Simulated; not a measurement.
# AlGaN2: the cost of one run

Program: an electronic-structure code. Level of theory: DFT LDA, scalar-relativistic, plane waves, PAW. These are calculated values, not measurements.

6 further runs of the same task are left out: 6 set aside as unsound or not needed.

## Step 1: The system as given

It takes space group P3m1 (No. 156, trigonal). Conventional cell: a = 3.145 Å, b = 3.145 Å, c = 5.097 Å, α = 90.00°, β = 90.00°, γ = 120.00°. Al (site symmetry 3m) is surrounded by 4 N at 1.89 to 1.90 Å. Ga (site symmetry 3m) is surrounded by 4 N at 1.93 to 1.96 Å. N (site symmetry 3m) is surrounded by 3 Al at 1.90 Å and 1 Ga at 1.96 Å. N (site symmetry 3m) is surrounded by 1 Al at 1.89 Å and 3 Ga at 1.93 Å.

As a file:

```xyz
4
Lattice="3.1453 0.0000 0.0000 -1.5726 2.7239 0.0000 0.0000 0.0000 5.0969" Properties=species:S:1:pos:R:3 pbc="T T T"
Al    0.0000    0.0000    5.0931
Ga    1.5726    0.9080    2.5340
N     1.5726    0.9080    0.5699
N     0.0000    0.0000    3.2017
```

Source of the structure: the Materials Project (structure only).

## Step 6: The grid

The energy is mapped over two normal modes frozen in (zone-centre modes of the cell shown, which folds in the wave vector (0, 1/2, 1/2) of the primitive cell).

- amplitude of mode 4 (176 cm⁻¹), largest displacement: 11 values from −0.117 to 0.117 Å
- amplitude of mode 5 (182 cm⁻¹), largest displacement: 11 values from −0.110 to 0.110 Å

Nothing else is relaxed (the cell and all other modes fixed). Energies count from the relaxed high-symmetry cell. Points are written as (first, second).

The patterns, per unit of each coordinate (Å):

| atom | x1 | y1 | z1 | x2 | y2 | z2 |
| --- | --- | --- | --- | --- | --- | --- |
| Al1 | -0.039 | 0.000 | 0.000 | 0.000 | 0.374 | 0.067 |
| Al2 | 0.039 | 0.000 | 0.000 | 0.000 | -0.374 | -0.067 |
| Ga3 | 1.000 | 0.000 | 0.000 | 0.000 | 0.056 | 0.998 |
| Ga4 | -1.000 | 0.000 | 0.000 | 0.000 | -0.056 | -0.998 |
| N5 | 0.047 | 0.000 | 0.000 | 0.000 | -0.025 | 0.633 |
| N6 | -0.047 | 0.000 | 0.000 | 0.000 | 0.025 | -0.633 |
| N7 | -0.706 | 0.000 | 0.000 | 0.000 | 0.362 | -0.073 |
| N8 | 0.706 | 0.000 | 0.000 | 0.000 | -0.362 | 0.073 |

(The set-up runs are not shown.)

## Step 7: Grid point (0.000 Å, −0.022 Å)

input.yaml reads:

```yaml
crystal:
  lattice:
    - [-3.1190998339, 0.0, 0.0]
    - [0.0, 5.4024393862, 0.0]
    - [1.5595499169, -2.7012196931, -5.053052909]
  atoms:
    - { symbol: Al, position: [0.0004103387, -0.0011141317, 0.0008206774] }
    - { symbol: Al, position: [0.5001177433, 0.5016422137, 0.0002354866] }
    - { symbol: Ga, position: [0.2535942511, 0.9200333542, 0.5071885021] }
    - { symbol: Ga, position: [0.7492472507, 0.416141481, 0.4984945015] }
    - { symbol: "N", position: [0.4449235712, 0.1116935172, 0.8898471423] }
    - { symbol: "N", position: [0.9421669053, 0.6087302926, 0.8843338107] }
    - { symbol: "N", position: [0.1864121171, 0.1849398658, 0.3728242341] }
    - { symbol: "N", position: [0.6867278126, 0.688200064, 0.3734556253] }
basis:
  ecutwfc: 520.0
kpoints:
  mp_grid: { grid: [8, 8, 8] }
hamiltonian:
  xc: lda
scf:
  occupations: { method: gaussian, width: 0.05 }
output:
  forces: true
  stress: true
  eigenvalues: true
```

Launch:

```sh
> dft run input.yaml --threads 2 --pin off --max-ram 4096MiB --backend cpu --events-out ev --progress --plain --runs-dir out
```

**Question.** How long does this run take on 2 threads of AMD EPYC 9R45 (Zen 5), shared host, and how much memory does it need?

About 8.3 s, with a peak of 0.7 GiB.
